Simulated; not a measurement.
**GaCO (doublet): one geometry, many settings at a displaced geometry (v1)**

What do other methods and options give for GaCO (doublet) at this geometry, and how long do they take?

Computed with an electronic-structure code, Gaussian basis. Level: the settings change from run to run.

25 further runs of the same task are left out: 4 for a known fault of the program, 8 that didn't finish, 13 set aside as unsound or not needed. Runs told in other sessions of the task aren't counted.

## Step 1: What is computed

The geometry is a PBE0/def2-TZVP stationary point (not a proven minimum) with its atoms shifted at random (size 0.040 Å). No spin-orbit coupling is included. The filled d shell of Ga may be among the frozen orbitals whatever the setting's name suggests.

3 atoms, charge 0, spin multiplicity 2.

Atoms are counted from 1 here; the program's logs count them from 0.

Bond lengths: Ga1–C2 2.200 Å, C2–O3 1.190 Å. Angles: Ga1–C2–O3 176.0°.

## Step 2: HF (UHF)/cc-pVDZ

The input, in.yaml:

```yaml
crystal:
  periodic: [false, false, false]
  atoms:
    - {symbol: Ga, position_ang: [-0.015433, -0.009008, 1.862187]}
    - {symbol: C, position_ang: [-0.016266, -0.025151, -0.337300]}
    - {symbol: O, position_ang: [0.031698, 0.034159, -1.524887]}
basis:
  gaussian: {orbitals: cc-pVDZ, point_charges: [{charge: -1.00, position_ang: [4.306, 0.783, -0.094]}]}
magnetization: {spin_polarized: true, initial_magnetization: 1}
hamiltonian: {xc: hf}
accuracy: high
output: {forces: true, orbitals: {seedname: orbitals}}
```

On the command line:

```bash
dft run in.yaml --threads 1 --pin off --events-out ev --progress --plain --max-ram 2393MiB
```

Log:

```text
Functional definition: HF
  name "HF"
  cite "Fock, Z. Phys. 61, 126 (1930) doi:10.1007/BF01340294"
  parent pbe
  exchange = exact_x
  correlation = 0
1063 factors; integrals over basis functions are off by at most 4.5e-9 eV
mean field evaluation 1: about -55398.4022 eV, gradient 1.9e1 eV
mean field evaluation 2: about -55398.4086 eV, gradient 1.9e1 eV
mean field evaluation 4: about -55400.2174 eV, gradient 2.1e0 eV
mean field evaluation 8: about -55400.3154 eV, gradient 2.3e-1 eV
mean field evaluation 16: about -55400.3212 eV, gradient 1.8e-8 eV
mean field evaluation 32: about -55400.1378 eV, gradient 2.2e-1 eV
mean field evaluation 64: about -55389.4947 eV, gradient 1.1e1 eV
mean field evaluation 96: about -55397.0917 eV, gradient 1.1e1 eV
mean field evaluation 128: about -55400.0993 eV, gradient 6.9e-1 eV
mean field evaluation 160: about -55400.3212 eV, gradient 7.8e-4 eV
mean field evaluation 192: about -55400.3212 eV, gradient 6.0e-7 eV
mean field -55400.32121747 eV, -2035.9242530556 hartree, gradient 2.2e-8 eV, S^2 0.766383; 4 other end points of the search recorded, 0 dependent functions left out
the calculation of the forces begins
reference -55400.32121747 eV, -2035.9242530556 hartree; 23, 22 occupied and 32, 33 virtual orbitals, 1063 factors
Total energy: -55400.32121747 eV, -2035.9242530556 hartree
Atom 0 at    -0.015433    -0.009008     1.862187 Å, force     0.056743     0.004771     0.385056 eV/Å
Atom 1 at    -0.016266    -0.025151    -0.337300 Å, force     0.571749     0.453802    -8.075335 eV/Å
Atom 2 at     0.031698     0.034159    -1.524887 Å, force    -0.474388    -0.428212     7.624418 eV/Å
Dipole moment:     0.191266     0.030608    -0.015168 e Å
```

Run time: 7 s. Hardware: 1 thread of Intel Xeon Platinum 8259CL at 2.50GHz, shared host.

From the report: ⟨S²⟩ of the determinant 0.766 (pure doublet: 0.75).

## Step 3: NEVPT2(11,7)/cc-pVDZ

The input, in.yaml:

```yaml
crystal:
  periodic: [false, false, false]
  atoms:
    - {symbol: Ga, position_ang: [-0.015433, -0.009008, 1.862187]}
    - {symbol: C, position_ang: [-0.016266, -0.025151, -0.337300]}
    - {symbol: O, position_ang: [0.031698, 0.034159, -1.524887]}
basis:
  gaussian: {orbitals: cc-pVDZ}
magnetization: {spin_polarized: false, initial_magnetization: 1}
correlation: {method: sc_nevpt2, electrons: outside_noble_gas, active_space: {window: {electrons: 11, orbitals: 7}}}
```

Same command.

Log, shortened:

```text
Functional definition: HF
  name "HF"
  cite "Fock, Z. Phys. 61, 126 (1930) doi:10.1007/BF01340294"
  parent pbe
[...]
586 factors; integrals over basis functions are off by at most 1.2e-3 eV
[...]
mean field -55400.01352418 eV, -2035.9129455358 hartree, gradient 2.6e-6 eV, S^2 0.750000; 11 other end points of the search recorded, 0 dependent functions left out
reference -55400.01352418 eV, -2035.9129455358 hartree; 23, 22 occupied and 32, 33 virtual orbitals, 586 factors
state -55401.14444894 eV, -2035.9545062541 hartree
state -55401.14444894 eV, -2035.9545062541 hartree; corrected -55408.45252519 eV, -2036.2230731028 hartree
state -55400.41976629 eV, -2035.9278746580 hartree
state -55400.41976629 eV, -2035.9278746580 hartree; corrected -55408.27795487 eV, -2036.2166577616 hartree
state -55401.14444894 eV, -2035.9545062541 hartree; corrected -55408.45252519 eV, -2036.2230731028 hartree
state -55400.41953403 eV, -2035.9278661227 hartree
state -55400.41953403 eV, -2035.9278661227 hartree; corrected -55408.28218094 eV, -2036.2168130670 hartree
state -55401.14444894 eV, -2035.9545062541 hartree; corrected -55408.45252519 eV, -2036.2230731028 hartree
WARN: 1 active orbitals are nearly empty or full. The corrections depend on them more than the energy does, and are more stable in an active space without them
Total energy: -55408.45252519 eV, -2036.2230731028 hartree
```

It took 43 s on 1 thread of Intel Xeon Platinum 8259CL at 2.50GHz, shared host.

From the report: 75 determinants; active occupations 2.00, 2.00, 2.00, 1.99, 1.94, 1.01, 0.07. The report marks this result as in doubt.

## Step 4: BCCD/cc-pVDZ

in.yaml: that of step 3 with these lines changed.

```diff
@@ -9,2 +9,4 @@
 magnetization: {spin_polarized: false, initial_magnetization: 1}
-correlation: {method: sc_nevpt2, electrons: outside_noble_gas, active_space: {window: {electrons: 11, orbitals: 7}}}
+hamiltonian: {xc: {name: B3LYP}}
+correlation: {method: bccd, electrons: outside_noble_gas}
+output: {forces: true}
```

Same command.

Log, shortened:

```text
Functional definition: B3LYP
  name "B3LYP"
  cite "Stephens, Devlin, Chabalowski & Frisch, J. Phys. Chem. 98, 11623 (1994) doi:10.1021/j100096a001"
  cite "Becke, Phys. Rev. A 38, 3098 (1988) doi:10.1103/PhysRevA.38.3098"
  cite "Lee, Yang & Parr, Phys. Rev. B 37, 785 (1988) doi:10.1103/PhysRevB.37.785"
  cite "Vosko, Wilk & Nusair, Can. J. Phys. 58, 1200 (1980) doi:10.1139/p80-159"
[...]
586 factors; integrals over basis functions are off by at most 1.2e-3 eV
[...]
mean field -55461.30694305 eV, -2038.1654371329 hartree, gradient 1.1e-10 eV, S^2 0.750000; 7 other end points of the search recorded, 0 dependent functions left out
[...]
16 core orbitals not correlated, not the lowest: weight in the atoms' cores, before any rotation towards them, 0.998 or more for the frozen orbitals, at most 0.001 for the correlated occupied ones
reference -55399.35618324 eV, -2035.8887887017 hartree; 7, 6 occupied and 32, 33 virtual orbitals, 586 factors
second order -9.93093432 eV of doubles, -0.39679559 eV of singles
cycle   1  -9.53161795 eV  change    7.7e-1 eV  update   1.5e-1
[...]
cycle   6  -10.19855107 eV  change  -5.1e-10 eV  update   1.5e-9
[...]
Total energy: -55409.55473431 eV, -2036.2635785407 hartree
Atom 0 at    -0.015433    -0.009008     1.862187 Å, force    -0.006247    -0.006335     0.358753 eV/Å
Atom 1 at    -0.016266    -0.025151    -0.337300 Å, force     0.169050     0.209642    -4.097064 eV/Å
Atom 2 at     0.031698     0.034159    -1.524887 Å, force    -0.162803    -0.203307     3.738311 eV/Å
Dipole moment:    -0.007343    -0.010223     0.014013 e Å
```

Wall time 45 s (1 thread of Intel Xeon Platinum 8259CL at 2.50GHz, shared host); peak memory 0.25 GiB.

From the report: correlation -10.1986 eV; largest double amplitude 0.08.

## Step 5: CISD/aug-cc-pVDZ

The input, in.yaml:

```yaml
crystal:
  periodic: [false, false, false]
  atoms:
    - {symbol: Ga, position_ang: [-0.015433, -0.009008, 1.862187]}
    - {symbol: C, position_ang: [-0.016266, -0.025151, -0.337300]}
    - {symbol: O, position_ang: [0.031698, 0.034159, -1.524887]}
basis:
  gaussian: {orbitals: aug-cc-pVDZ}
magnetization: {spin_polarized: false, initial_magnetization: 1}
hamiltonian: {pseudopotentials: {relativity: none}}
correlation: {active_space: {ras: {orbitals: [6, 1, 59], electrons: 13, max_holes: 2, max_particles: 2}, fixed_orbitals: true}}
accuracy: high
```

The command is unchanged.

Log, shortened:

```text
Functional definition: HF
  name "HF"
  cite "Fock, Z. Phys. 61, 126 (1930) doi:10.1007/BF01340294"
  parent pbe
[...]
1476 factors; integrals over basis functions are off by at most 3.8e-9 eV
[...]
mean field -55400.23341869 eV, -2035.9210265098 hartree, gradient 1.9e-8 eV, S^2 0.750000; 9 other end points of the search recorded, 0 dependent functions left out
reference -55400.23341869 eV, -2035.9210265098 hartree; 23, 22 occupied and 59, 60 virtual orbitals, 1476 factors
state -55407.92265540 eV, -2036.2036007470 hartree
Total energy: -55407.92265540 eV, -2036.2036007470 hartree
```

Wall time 56 s (1 thread of Intel Xeon Platinum 8259CL at 2.50GHz, shared host); peak memory 0.3 GiB.

From the report: 163,114 determinants.

## Step 6: HF (UHF)/cc-pVDZ

The input, in.yaml:

```yaml
crystal:
  periodic: [false, false, false]
  atoms:
    - {symbol: Ga, position_ang: [-0.015433, -0.009008, 1.862187]}
    - {symbol: C, position_ang: [-0.016266, -0.025151, -0.337300]}
    - {symbol: O, position_ang: [0.031698, 0.034159, -1.524887]}
basis:
  gaussian: {orbitals: cc-pVDZ}
magnetization: {spin_polarized: true, initial_magnetization: 1}
hamiltonian: {xc: hf}
scf: {lower_state_search: full}
output: {orbitals: {seedname: orbitals}}
```

The command is unchanged.

Log, shortened:

```text
Functional definition: HF
  name "HF"
  cite "Fock, Z. Phys. 61, 126 (1930) doi:10.1007/BF01340294"
  parent pbe
[...]
586 factors; integrals over basis functions are off by at most 1.2e-3 eV
[...]
mean field -55400.08455972 eV, -2035.9155560436 hartree, gradient 8.0e-6 eV, S^2 0.765543; 4 other end points of the search recorded, 0 dependent functions left out
reference -55400.08455972 eV, -2035.9155560436 hartree; 23, 22 occupied and 32, 33 virtual orbitals, 586 factors
Total energy: -55400.08455972 eV, -2035.9155560436 hartree
```

Run time: 7 s. Hardware: 1 thread of Intel Xeon Platinum 8259CL at 2.50GHz, shared host.

From the report: ⟨S²⟩ of the determinant 0.766 (pure doublet: 0.75).

## Step 7: CCSD on UHF/cc-pVDZ

in.yaml: that of step 6 with these lines changed.

```diff
@@ -9,4 +9,2 @@
 magnetization: {spin_polarized: true, initial_magnetization: 1}
-hamiltonian: {xc: hf}
-scf: {lower_state_search: full}
-output: {orbitals: {seedname: orbitals}}
+correlation: {method: ccsd, electrons: outside_noble_gas}
```

Launched as before.

Log, shortened:

```text
Functional definition: HF
  name "HF"
  cite "Fock, Z. Phys. 61, 126 (1930) doi:10.1007/BF01340294"
  parent pbe
[...]
586 factors; integrals over basis functions are off by at most 1.2e-3 eV
[...]
mean field -55400.08455972 eV, -2035.9155560436 hartree, gradient 1.7e-10 eV, S^2 0.765543; 16 other end points of the search recorded, 0 dependent functions left out
determinant -55400.08455972 eV, -2035.9155560436 hartree, with singles and doubles -55409.83034604 eV, -2036.2737070850 hartree
determinant -55400.08368050 eV, -2035.9155237328 hartree, with singles and doubles -55409.83085545 eV, -2036.2737258055 hartree
determinant -55397.18057400 eV, -2035.8088365368 hartree, with singles and doubles -55406.59079464 eV, -2036.1546557669 hartree
determinant -55397.17583816 eV, -2035.8086624979 hartree, with singles and doubles -55406.46354468 eV, -2036.1499794173 hartree
[...]
determinant -55397.01695741 eV, -2035.8028237381 hartree, with singles and doubles -55407.02807805 eV, -2036.1707256357 hartree
determinant -55396.61074837 eV, -2035.7878958311 hartree, with singles and doubles -55406.49496903 eV, -2036.1511342407 hartree
determinant -55400.08455972 eV, -2035.9155560436 hartree, with singles and doubles -55409.83092400 eV, -2036.2737283246 hartree
determinant -55400.08368050 eV, -2035.9155237328 hartree, with singles and doubles -55409.83137844 eV, -2036.2737450250 hartree
16 core orbitals not correlated, not the lowest: weight in the atoms' cores, before any rotation towards them, 0.998 or more for the frozen orbitals, at most 0.001 for the correlated occupied ones
reference -55400.08455972 eV, -2035.9155560436 hartree; 7, 6 occupied and 32, 33 virtual orbitals, 586 factors
second order -9.30983190 eV of doubles, -0.00000000 eV of singles
cycle   1  -9.74636733 eV  change   -3.0e-6 eV  update   2.0e-6
Total energy: -55409.83092705 eV, -2036.2737284366 hartree
```

It took 22 s on 1 thread of Intel Xeon Platinum 8259CL at 2.50GHz, shared host.

From the report: ⟨S²⟩ of the determinant 0.766 (pure doublet: 0.75); correlation -9.7464 eV; T1 0.023; largest double amplitude 0.09.

## Step 8: BCCD on ROHF/cc-pVDZ

in.yaml: that of step 7 with these lines changed.

```diff
@@ -8,3 +8,4 @@
   gaussian: {orbitals: cc-pVDZ}
-magnetization: {spin_polarized: true, initial_magnetization: 1}
-correlation: {method: ccsd, electrons: outside_noble_gas}
+magnetization: {spin_polarized: false, initial_magnetization: 1}
+correlation: {method: bccd, electrons: outside_noble_gas, diis_vectors: 12}
+output: {forces: true}
```

Launched as before.

Log, shortened:

```text
Functional definition: HF
  name "HF"
  cite "Fock, Z. Phys. 61, 126 (1930) doi:10.1007/BF01340294"
  parent pbe
[...]
586 factors; integrals over basis functions are off by at most 1.2e-3 eV
[...]
mean field -55400.01352418 eV, -2035.9129455358 hartree, gradient 2.6e-6 eV, S^2 0.750000; 13 other end points of the search recorded, 0 dependent functions left out
[...]
determinant -55400.01352418 eV, -2035.9129455358 hartree, with singles and doubles -55409.82673886 eV, -2036.2735745237 hartree
determinant -55400.01323820 eV, -2035.9129350260 hartree, with singles and doubles -55409.82623553 eV, -2036.2735560266 hartree
determinant -55396.98622039 eV, -2035.8016941734 hartree, with singles and doubles -55407.06792123 eV, -2036.1721898457 hartree
determinant -55396.94625421 eV, -2035.8002254433 hartree, with singles and doubles -55407.02942798 eV, -2036.1707752447 hartree
[...]
determinant -55400.01323820 eV, -2035.9129350260 hartree, with singles and doubles -55409.82658231 eV, -2036.2735687703 hartree
16 core orbitals not correlated, not the lowest: weight in the atoms' cores, before any rotation towards them, 0.998 or more for the frozen orbitals, at most 0.001 for the correlated occupied ones
reference -55400.01352418 eV, -2035.9129455358 hartree; 7, 6 occupied and 32, 33 virtual orbitals, 586 factors
second order -9.36554426 eV of doubles, -0.03458727 eV of singles
cycle   1  -9.75944509 eV  change    5.4e-2 eV  update   2.5e-2
[...]
cycle   7  -9.76816228 eV  change  -3.4e-10 eV  update   1.5e-9
[...]
Total energy: -55409.78168646 eV, -2036.2719188785 hartree
Atom 0 at    -0.015433    -0.009008     1.862187 Å, force    -0.006395    -0.006771     0.325447 eV/Å
Atom 1 at    -0.016266    -0.025151    -0.337300 Å, force     0.168803     0.209631    -4.047749 eV/Å
Atom 2 at     0.031698     0.034159    -1.524887 Å, force    -0.162408    -0.202861     3.722302 eV/Å
Dipole moment:    -0.007332    -0.010184     0.017366 e Å
```

Wall time 43 s (1 thread of Intel Xeon Platinum 8259CL at 2.50GHz, shared host).

From the report: correlation -9.7682 eV; largest double amplitude 0.09.

## Step 9: BCCD(T) on ROHF/STO-3G

in.yaml: that of step 8 with these lines changed.

```diff
@@ -7,5 +7,4 @@
 basis:
-  gaussian: {orbitals: cc-pVDZ}
+  gaussian: {orbitals: STO-3G}
 magnetization: {spin_polarized: false, initial_magnetization: 1}
-correlation: {method: bccd, electrons: outside_noble_gas, diis_vectors: 12}
-output: {forces: true}
+correlation: {method: bccd_t, electrons: valence}
```

Launched as before.

Log, shortened:

```text
Functional definition: HF
  name "HF"
  cite "Fock, Z. Phys. 61, 126 (1930) doi:10.1007/BF01340294"
  parent pbe
[...]
312 factors; integrals over basis functions are off by at most 2.7e-5 eV
[...]
mean field -54753.18078525 eV, -2012.1422808189 hartree, gradient 1.8e-10 eV, S^2 0.750000; 23 other end points of the search recorded, 0 dependent functions left out
[...]
determinant -54753.18078525 eV, -2012.1422808189 hartree, with singles and doubles -54758.17572216 eV, -2012.3258413649 hartree
determinant -54753.18039556 eV, -2012.1422664983 hartree, with singles and doubles -54758.17531978 eV, -2012.3258265778 hartree
determinant -54753.07403823 eV, -2012.1383579383 hartree, with singles and doubles -54758.09552315 eV, -2012.3228941056 hartree
determinant -54753.07362965 eV, -2012.1383429235 hartree, with singles and doubles -54758.09504482 eV, -2012.3228765271 hartree
[...]
determinant -54752.61527775 eV, -2012.1214988016 hartree, with no singles and doubles
determinant -54752.61477556 eV, -2012.1214803465 hartree, with no singles and doubles
determinant -54749.43478930 eV, -2012.0046180071 hartree, with no singles and doubles
unrestricted determinant -54754.62906010 eV, -2012.1955039381 hartree, S^2 1.8098
11 core orbitals not correlated: weight in the atoms' cores, before any rotation towards them, 0.999 or more for the frozen orbitals, at most 0.001 for the correlated occupied ones
reference -54753.18078525 eV, -2012.1422808189 hartree; 12, 11 occupied and 5, 6 virtual orbitals, 312 factors
second order -4.72751497 eV of doubles, -0.00017287 eV of singles
cycle   1  -4.96586332 eV  change    2.4e-2 eV  update   3.6e-2
[...]
cycle 124  -4.93329024 eV  change    7.9e-6 eV  update   9.8e-6
perturbative correction -0.36403520 eV, -0.0133780468 hartree
WARN: the results are in doubt because among natural orbitals full CI differs from the method by -0.631 eV
Total energy: -54758.47811068 eV, -2012.3369539381 hartree
In doubt: among natural orbitals full CI differs from the method by -0.631 eV
```

Run time: 53 s. Hardware: 1 thread of Intel Xeon Platinum 8259CL at 2.50GHz, shared host.

From the report: correlation -5.2973 eV; largest double amplitude 0.23. Mind the lines of doubt at the end of the log.

## Step 10: All runs side by side

Where basis and cores are those of an earlier UCCSDT(Q)/cc-pVDZ run (-55410.3154 eV), and the records show the same count of frozen orbitals and kind of state, the miss against it is given; a blank cell means that this couldn't be shown. † marks a result that the program doubts.

| level | correlated | functions | energy (eV) | from UCCSDT(Q) (meV) | time |
| --- | --- | --- | --- | --- | --- |
| HF (UHF)/cc-pVDZ (beside a point charge) |  | 55 | -55400.3212 |  | 7 s |
| NEVPT2(11,7)/cc-pVDZ † | outside noble gas | 55 | -55408.4525 | 1862.8 | 43 s |
| BCCD/cc-pVDZ (on B3LYP orbitals) | outside noble gas | 55 | -55409.5547 | 760.6 | 45 s |
| CISD/aug-cc-pVDZ | outside noble gas | 82 | -55407.9227 |  | 56 s |
| HF (UHF)/cc-pVDZ |  | 55 | -55400.0846 | 10230.8 | 7 s |
| CCSD on UHF/cc-pVDZ | outside noble gas | 55 | -55409.8309 | 484.4 | 22 s |
| BCCD on ROHF/cc-pVDZ | outside noble gas | 55 | -55409.7817 | 533.7 | 43 s |
| BCCD(T) on ROHF/STO-3G † | valence | 28 | -54758.4781 |  | 53 s |

## Step 11: Summary of results

```
quantity                                          value
    runs                                              8
quickest  HF (UHF)/cc-pVDZ (beside a point charge), 7 s
 slowest                         CISD/aug-cc-pVDZ, 56 s
```

In words: Total energies in different bases, with other cores or another treatment of relativity can't be set against each other. «valence» and «outside noble gas» are the program's key words; the logs give how many orbitals each freezes, and for Ga to Kr the 3d shell needn't follow the word's plain sense. CISD/aug-cc-pVDZ took 8 times as long as HF (UHF)/cc-pVDZ (beside a point charge); the jobs differ in more than the method. Among the correlated runs with a miss given, it spans +484 to +1863 meV. Hartree-Fock, CASSCF and CASCI lack dynamic correlation by design. Cores frozen from Kohn-Sham orbitals shift the total energy.
